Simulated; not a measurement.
# H₂ on a Ti(100) slab cut from the P6_3/mmc phase: bond length against height over the surface, part 2 of 2

How does the energy of H₂ on a Ti(100) slab cut from the P6_3/mmc phase (12 atoms of substrate and one adsorbate in a 2 × 1 cell) change over two coordinates at once? A grid of runs gives the map.

DFT PBE, scalar-relativistic, plane waves, PAW. Earlier steps stand in the parts before.

## Step 5: Point (2.235 Å, 1.09 Å)

Input file input.yaml:

```yaml
crystal:
  lattice:
    - [5.8763264169, 0.0, 0.0]
    - [0.0, 4.650465418, 0.0]
    - [0.0, 0.0, 23.7842241737]
  atoms:
    - { symbol: Ti, position: [0.0, 0.75, 0.1681787041] }
    - { symbol: Ti, position: [0.5, 0.75, 0.1681787041] }
    - { symbol: Ti, position: [0.25, 0.25, 0.2038399329] }
    - { symbol: Ti, position: [0.75, 0.25, 0.2038399329] }
    - { symbol: Ti, position: [0.25, 0.75, 0.2751623905] }
    - { symbol: Ti, position: [0.75, 0.75, 0.2751623905] }
    - { symbol: Ti, position: [0.0, 0.25, 0.3097469736] }
    - { symbol: Ti, position: [0.5, 0.25, 0.3097469736] }
    - { symbol: Ti, position: [0.0, 0.75, 0.3777037247] }
    - { symbol: Ti, position: [0.5, 0.75, 0.3777037247] }
    - { symbol: Ti, position: [0.25, 0.25, 0.4113745356] }
    - { symbol: Ti, position: [0.75, 0.25, 0.4113745356] }
    - { symbol: H, position: [0.0598301693, 0.25, 0.4572032325] }
    - { symbol: H, position: [0.4401698307, 0.25, 0.4572032325] }
basis:
  ecutwfc: 420
kpoints:
  mp_grid: { grid: [5, 6, 1] }
hamiltonian:
  xc: pbe
  pseudopotentials: { kind: paw, paw: { folder: soft_1 } }
scf:
  occupations: { method: gaussian, width: 0.1 }
output:
  forces: true
  eigenvalues: true
efield:
  axis: 3
  dipole_correction: true
  ramp_width: 0.04
```

On the command line:

```sh
$ dft run input.yaml --threads 4 --pin off --max-ram 12288MiB --backend cpu --events-out ev --progress --plain --runs-dir out
```

Standard output, shortened:

```text
Warning: RAYON_NUM_THREADS=4 ignored (pool sized by the plan → 4); use --threads N
[...]
Pseudopotentials: kind: paw
Pseudopotential: Ti, paw, valence charge 12, recommended cutoff 420 eV (normal), <dir>
Pseudopotential: H, paw, valence charge 1, recommended cutoff 420 eV (normal), <dir>
Functional definition: PBE
[...]
Crystal: 14 atoms, lattice volume = 649.967 Å³
Basis set: ecut = 420 eV, 12723 PW (Γ), exchange–correlation on 80×64×320 points (8 copies of the dense FFT grid, shifted against one another)
Bands: 88, of which v1, the nominal top of the filled ones, is band 73 counted from 1 (72 counted from 0)
Symmetry: 4 space group operations
Space group: Pmm2 (ITA 25), of the structure as read, at distance tolerance 8.7e-5 Å
k-points: 12 of 30
[...]
SCF converged after 14 iterations
Free energy (F): -30021.245710 eV
[...]
E sigma→0 (E₀):  -30021.200437 eV
Entropy (-TS):   -0.090546 eV (-6.468 meV/atom)
Fermi energy:    1.486137 eV
Dipole field:    D = -0.042920 V/Å  (p = -0.154168 e·Å, saw-weighted, corrected)
Work function:   Φ+ = 4.7688 eV   Φ− = 3.7480 eV
Levels:          The Fermi level and band energies are counted from a zero that moves with the ramp; work functions are not
[...]
--- Forces (eV/Å), atoms counted from 1 ---
  atom   1  Ti    -0.00037929     0.00000000     0.25592450
  atom   2  Ti     0.00037929     0.00000000     0.25592450
  atom   3  Ti     0.00000000     0.00000000     0.05776608
  atom   4  Ti     0.00000000     0.00000000     0.04258730
  atom   5  Ti     0.00000000     0.00000000    -0.37632577
  atom   6  Ti     0.00000000     0.00000000    -0.41520049
  atom   7  Ti    -0.06673433     0.00000000    -0.05992185
  atom   8  Ti     0.06673433     0.00000000    -0.05992185
[...]
--- Band table (eV; the first three rows and the last of 12) ---
[...]
```

Run time: 53 s. Hardware: 4 threads of Arm Neoverse N1, shared host; peak memory 1.5 GiB.

From the log: work function 4.77 eV (top face), 3.75 eV (bottom face); dipole along +c -0.154 e·Å per cell.

## Step 6: Grid point (0.750 Å, 3.60 Å)

input.yaml: that of step 5 with these lines changed.

```diff
@@ -18,4 +18,4 @@
     - { symbol: Ti, position: [0.75, 0.25, 0.4113745356] }
-    - { symbol: H, position: [0.0598301693, 0.25, 0.4572032325] }
-    - { symbol: H, position: [0.4401698307, 0.25, 0.4572032325] }
+    - { symbol: H, position: [0.1861846206, 0.25, 0.5627353693] }
+    - { symbol: H, position: [0.3138153794, 0.25, 0.5627353693] }
 basis:
```

On the command line:

```sh
$ dft run input.yaml --threads 4 --pin off --max-ram 12288MiB --backend cpu --events-out ev --progress --plain --runs-dir out
```

Standard output, shortened:

```text
Warning: RAYON_NUM_THREADS=4 ignored (pool sized by the plan → 4); use --threads N
[...]
[... 4 set-up lines as earlier in the session ...]
[...]
Crystal: 14 atoms, lattice volume = 649.967 Å³
Basis set: ecut = 420 eV, 12723 PW (Γ), exchange–correlation on 80×64×320 points (8 copies of the dense FFT grid, shifted against one another)
Bands: 88, of which v1, the nominal top of the filled ones, is band 73 counted from 1 (72 counted from 0)
[... 2 set-up lines as earlier in the session ...]
k-points: 12 of 30
[...]
SCF converged after 13 iterations
Free energy (F): -30020.920340 eV
[...]
E sigma→0 (E₀):  -30020.865621 eV
Entropy (-TS):   -0.109438 eV (-7.817 meV/atom)
Fermi energy:    1.884325 eV
Dipole field:    D = 0.000043 V/Å  (p = 0.000154 e·Å, saw-weighted, corrected)
Work function:   Φ+ = 3.7491 eV   Φ− = 3.7501 eV
Levels:          The Fermi level and band energies are counted from a zero that moves with the ramp; work functions are not
[...]
--- Forces (eV/Å), atoms counted from 1 ---
  atom   1  Ti     0.00093155     0.00000000     0.32721687
  atom   2  Ti    -0.00093155     0.00000000     0.32721687
  atom   3  Ti     0.00000000     0.00000000     0.07842383
  atom   4  Ti     0.00000000     0.00000000     0.08125076
  atom   5  Ti     0.00000000     0.00000000    -0.39841114
  atom   6  Ti     0.00000000     0.00000000    -0.38922238
  atom   7  Ti    -0.00232966     0.00000000    -0.03594757
  atom   8  Ti     0.00232966     0.00000000    -0.03594757
[...]
--- Band table (eV; the first three rows and the last of 12) ---
[...]
```

Wall time 57 s (4 threads of Arm Neoverse N1, shared host); peak memory 1.5 GiB.

From the log: work function 3.75 eV.

## Step 7: Point (0.919 Å, 3.00 Å)

input.yaml: that of step 6 with these lines changed.

```diff
@@ -18,4 +18,4 @@
     - { symbol: Ti, position: [0.75, 0.25, 0.4113745356] }
-    - { symbol: H, position: [0.1861846206, 0.25, 0.5627353693] }
-    - { symbol: H, position: [0.3138153794, 0.25, 0.5627353693] }
+    - { symbol: H, position: [0.1718048884, 0.25, 0.5375085637] }
+    - { symbol: H, position: [0.3281951116, 0.25, 0.5375085637] }
 basis:
```

On the command line:

```sh
$ dft run input.yaml --threads 4 --pin off --max-ram 12288MiB --backend cpu --events-out ev --progress --plain --runs-dir out
```

Standard output, shortened:

```text
Warning: RAYON_NUM_THREADS=4 ignored (pool sized by the plan → 4); use --threads N
[...]
[... 4 set-up lines as earlier in the session ...]
[...]
Crystal: 14 atoms, lattice volume = 649.967 Å³
Basis set: ecut = 420 eV, 12723 PW (Γ), exchange–correlation on 80×64×320 points (8 copies of the dense FFT grid, shifted against one another)
Bands: 88, of which v1, the nominal top of the filled ones, is band 73 counted from 1 (72 counted from 0)
[... 2 set-up lines as earlier in the session ...]
k-points: 12 of 30
[...]
SCF converged after 14 iterations
Free energy (F): -30020.639990 eV
[...]
E sigma→0 (E₀):  -30020.586592 eV
Entropy (-TS):   -0.106796 eV (-7.628 meV/atom)
Fermi energy:    1.927440 eV
Dipole field:    D = 0.004564 V/Å  (p = 0.016395 e·Å, saw-weighted, corrected)
Work function:   Φ+ = 3.6406 eV   Φ− = 3.7492 eV
Levels:          The Fermi level and band energies are counted from a zero that moves with the ramp; work functions are not
[...]
--- Forces (eV/Å), atoms counted from 1 ---
  atom   1  Ti     0.00318381     0.00000000     0.32679967
  atom   2  Ti    -0.00318381     0.00000000     0.32679967
  atom   3  Ti     0.00000000     0.00000000     0.08441192
  atom   4  Ti     0.00000000     0.00000000     0.09558308
  atom   5  Ti     0.00000000     0.00000000    -0.40712917
  atom   6  Ti     0.00000000     0.00000000    -0.37524222
  atom   7  Ti    -0.01000845     0.00000000    -0.08714478
  atom   8  Ti     0.01000845     0.00000000    -0.08714478
[...]
--- Band table (eV; the first three rows and the last of 12) ---
[...]
```

It took 65 s on 4 threads of Arm Neoverse N1, shared host; peak memory 1.5 GiB.

This gives work function 3.64 eV (top face), 3.75 eV (bottom face); dipole along +c 0.016 e·Å per cell.

## Step 8: The run at (1.181 Å, 2.60 Å)

input.yaml: that of step 7 with these lines changed.

```diff
@@ -18,4 +18,4 @@
     - { symbol: Ti, position: [0.75, 0.25, 0.4113745356] }
-    - { symbol: H, position: [0.1718048884, 0.25, 0.5375085637] }
-    - { symbol: H, position: [0.3281951116, 0.25, 0.5375085637] }
+    - { symbol: H, position: [0.1495120492, 0.25, 0.5206906933] }
+    - { symbol: H, position: [0.3504879508, 0.25, 0.5206906933] }
 basis:
```

On the command line:

```sh
$ dft run input.yaml --threads 4 --pin off --max-ram 12288MiB --backend cpu --events-out ev --progress --plain --runs-dir out
```

Standard output, shortened:

```text
[...]
SCF converged after 14 iterations
Free energy (F): -30019.919079 eV
[...]
E sigma→0 (E₀):  -30019.868443 eV
Entropy (-TS):   -0.101273 eV (-7.234 meV/atom)
Fermi energy:    1.732916 eV
Dipole field:    D = -0.018095 V/Å  (p = -0.064997 e·Å, saw-weighted, corrected)
Work function:   Φ+ = 4.1767 eV   Φ− = 3.7464 eV
Levels:          The Fermi level and band energies are counted from a zero that moves with the ramp; work functions are not
[...]
--- Forces (eV/Å), atoms counted from 1 ---
  atom   1  Ti     0.00176823     0.00000000     0.31390964
  atom   2  Ti    -0.00176823     0.00000000     0.31390964
  atom   3  Ti     0.00000000     0.00000000     0.08915189
  atom   4  Ti     0.00000000     0.00000000     0.10870535
  atom   5  Ti     0.00000000     0.00000000    -0.42139653
  atom   6  Ti     0.00000000     0.00000000    -0.37683231
  atom   7  Ti    -0.01871745     0.00000000    -0.12094085
  atom   8  Ti     0.01871745     0.00000000    -0.12094085
[...]
--- Band table (eV; the first three rows and the last of 12) ---
[...]
```

It took 67 s on 4 threads of Arm Neoverse N1, shared host; peak memory 1.5 GiB.

From the log: work function 4.18 eV (top face), 3.75 eV (bottom face); dipole along +c -0.065 e·Å per cell.

## Step 9: The run at (1.181 Å, 3.60 Å)

input.yaml: that of step 8 with these lines changed.

```diff
@@ -18,4 +18,4 @@
     - { symbol: Ti, position: [0.75, 0.25, 0.4113745356] }
-    - { symbol: H, position: [0.1495120492, 0.25, 0.5206906933] }
-    - { symbol: H, position: [0.3504879508, 0.25, 0.5206906933] }
+    - { symbol: H, position: [0.1495120492, 0.25, 0.5627353693] }
+    - { symbol: H, position: [0.3504879508, 0.25, 0.5627353693] }
 basis:
```

On the command line:

```sh
$ dft run input.yaml --threads 4 --pin off --max-ram 12288MiB --backend cpu --events-out ev --progress --plain --runs-dir out
```

Standard output, shortened:

```text
[...]
SCF converged after 14 iterations
Free energy (F): -30019.469667 eV
[...]
E sigma→0 (E₀):  -30019.415384 eV
Entropy (-TS):   -0.108567 eV (-7.755 meV/atom)
Fermi energy:    1.848833 eV
Dipole field:    D = -0.005696 V/Å  (p = -0.020458 e·Å, saw-weighted, corrected)
Work function:   Φ+ = 3.8865 eV   Φ− = 3.7510 eV
Levels:          The Fermi level and band energies are counted from a zero that moves with the ramp; work functions are not
[...]
--- Forces (eV/Å), atoms counted from 1 ---
  atom   1  Ti     0.00219422     0.00000000     0.32672589
  atom   2  Ti    -0.00219422     0.00000000     0.32672589
  atom   3  Ti     0.00000000     0.00000000     0.07992768
  atom   4  Ti     0.00000000     0.00000000     0.08575991
  atom   5  Ti     0.00000000     0.00000000    -0.40051608
  atom   6  Ti     0.00000000     0.00000000    -0.38178775
  atom   7  Ti    -0.00246433     0.00000000    -0.04949545
  atom   8  Ti     0.00246433     0.00000000    -0.04949545
[...]
--- Band table (eV; the first three rows and the last of 12) ---
[...]
```

It took 65 s on 4 threads of Arm Neoverse N1, shared host; peak memory 1.5 GiB.

This gives work function 3.89 eV (top face), 3.75 eV (bottom face); dipole along +c -0.020 e·Å per cell.

## Step 10: The run at (2.650 Å, 1.09 Å)

input.yaml: that of step 9 with these lines changed.

```diff
@@ -18,4 +18,4 @@
     - { symbol: Ti, position: [0.75, 0.25, 0.4113745356] }
-    - { symbol: H, position: [0.1495120492, 0.25, 0.5627353693] }
-    - { symbol: H, position: [0.3504879508, 0.25, 0.5627353693] }
+    - { symbol: H, position: [0.0245189927, 0.25, 0.4572032325] }
+    - { symbol: H, position: [0.4754810073, 0.25, 0.4572032325] }
 basis:
```

On the command line:

```sh
$ dft run input.yaml --threads 4 --pin off --max-ram 12288MiB --backend cpu --events-out ev --progress --plain --runs-dir out
```

Standard output, shortened:

```text
[...]
SCF converged after 14 iterations
Free energy (F): -30022.075430 eV
[...]
E sigma→0 (E₀):  -30022.030109 eV
Entropy (-TS):   -0.090642 eV (-6.474 meV/atom)
Fermi energy:    1.491994 eV
Dipole field:    D = -0.042181 V/Å  (p = -0.151513 e·Å, saw-weighted, corrected)
Work function:   Φ+ = 4.7526 eV   Φ− = 3.7493 eV
Levels:          The Fermi level and band energies are counted from a zero that moves with the ramp; work functions are not
[...]
--- Forces (eV/Å), atoms counted from 1 ---
  atom   1  Ti    -0.00003830     0.00000000     0.25472490
  atom   2  Ti     0.00003830     0.00000000     0.25472490
  atom   3  Ti     0.00000000     0.00000000     0.03650566
  atom   4  Ti     0.00000000     0.00000000     0.02942784
  atom   5  Ti     0.00000000     0.00000000    -0.40202553
  atom   6  Ti     0.00000000     0.00000000    -0.41561323
  atom   7  Ti    -0.02848962     0.00000000    -0.08660491
  atom   8  Ti     0.02848962     0.00000000    -0.08660491
[...]
--- Band table (eV; the first three rows and the last of 12) ---
[...]
```

Wall time 53 s (4 threads of Arm Neoverse N1, shared host); peak memory 1.5 GiB.

Read from this run: work function 4.75 eV (top face), 3.75 eV (bottom face); dipole along +c -0.152 e·Å per cell.

## Step 11: The run at (2.650 Å, 0.77 Å)

input.yaml: that of step 10 with these lines changed.

```diff
@@ -18,4 +18,4 @@
     - { symbol: Ti, position: [0.75, 0.25, 0.4113745356] }
-    - { symbol: H, position: [0.0245189927, 0.25, 0.4572032325] }
-    - { symbol: H, position: [0.4754810073, 0.25, 0.4572032325] }
+    - { symbol: H, position: [0.0245189927, 0.25, 0.4437489361] }
+    - { symbol: H, position: [0.4754810073, 0.25, 0.4437489361] }
 basis:
```

On the command line:

```sh
$ dft run input.yaml --threads 4 --pin off --max-ram 12288MiB --backend cpu --events-out ev --progress --plain --runs-dir out
```

Standard output, shortened:

```text
[...]
SCF converged after 13 iterations
Free energy (F): -30021.083267 eV
[...]
E sigma→0 (E₀):  -30021.034189 eV
Entropy (-TS):   -0.098156 eV (-7.011 meV/atom)
Fermi energy:    1.736686 eV
Dipole field:    D = -0.012018 V/Å  (p = -0.043168 e·Å, saw-weighted, corrected)
Work function:   Φ+ = 4.0392 eV   Φ− = 3.7533 eV
Levels:          The Fermi level and band energies are counted from a zero that moves with the ramp; work functions are not
[...]
--- Forces (eV/Å), atoms counted from 1 ---
  atom   1  Ti    -0.00066978     0.00000000     0.27088865
  atom   2  Ti     0.00066978     0.00000000     0.27088865
  atom   3  Ti     0.00000000     0.00000000     0.03915377
  atom   4  Ti     0.00000000     0.00000000     0.03664657
  atom   5  Ti     0.00000000     0.00000000    -0.44734560
  atom   6  Ti     0.00000000     0.00000000    -0.44937671
  atom   7  Ti    -0.01399490     0.00000000    -0.22046895
  atom   8  Ti     0.01399490     0.00000000    -0.22046895
[...]
--- Band table (eV; the first three rows and the last of 12) ---
[...]
```

Run time: 55 s. Hardware: 4 threads of Arm Neoverse N1, shared host; peak memory 1.5 GiB.

This gives work function 4.04 eV (top face), 3.75 eV (bottom face); dipole along +c -0.043 e·Å per cell.

## Step 12: The map

37 points were computed, and 35 have no value (skipped by design, atoms too close, or no result). Energies in eV, from the lowest computed point:

```
height of the H2 axis above the plane of Ti11 (Å) ↓, distance H13-H14 (Å) →  0.650  0.750  0.919  1.181  1.495  1.849  2.235  2.650
                                                                       3.60   1.38   1.16   1.50   2.61      –      –      –      –
                                                                       3.00   1.36   1.13   1.44   2.45      –      –      –      –
                                                                       2.60   1.32   1.05   1.29   2.16      –      –      –      –
                                                                       2.05   1.19   0.84   0.90   1.37   1.78      –      –      –
                                                                       1.73   1.44   1.01   0.88   1.02   1.09   1.02   0.89   0.80
                                                                       1.41   3.21   2.63   2.16   1.74   1.25   0.73   0.28   0.00
                                                                       1.09      –      –      –      –      –   2.22   0.83   0.00
                                                                       0.77      –      –      –      –      –      –      –   0.99
                                                                       0.45      –      –      –      –      –      –      –      –
```

## Step 13: What came out

This closing draws on all 2 parts.

| quantity | value |
| --- | --- |
| lowest point | (2.650 Å, 1.09 Å) |
| highest computed point (blank points may lie higher) | (0.650 Å, 1.41 Å), 3.21 eV above the lowest |
| time for all points | 35 min on 4 threads, shared host |

In words: The lowest computed point is at (2.650 Å, 1.09 Å). It lies at the edge of the scanned range, so the true minimum may lie outside. The highest computed point, (0.650 Å, 1.41 Å), lies 3.21 eV above the lowest. The runs have no spin polarisation; an open-shell atom or a torn bond's fragment regains its moment more than about 2.3 Å from its partners, so points where that holds lie too high, by up to some tenths of an eV; an intact closed-shell molecule is not affected.
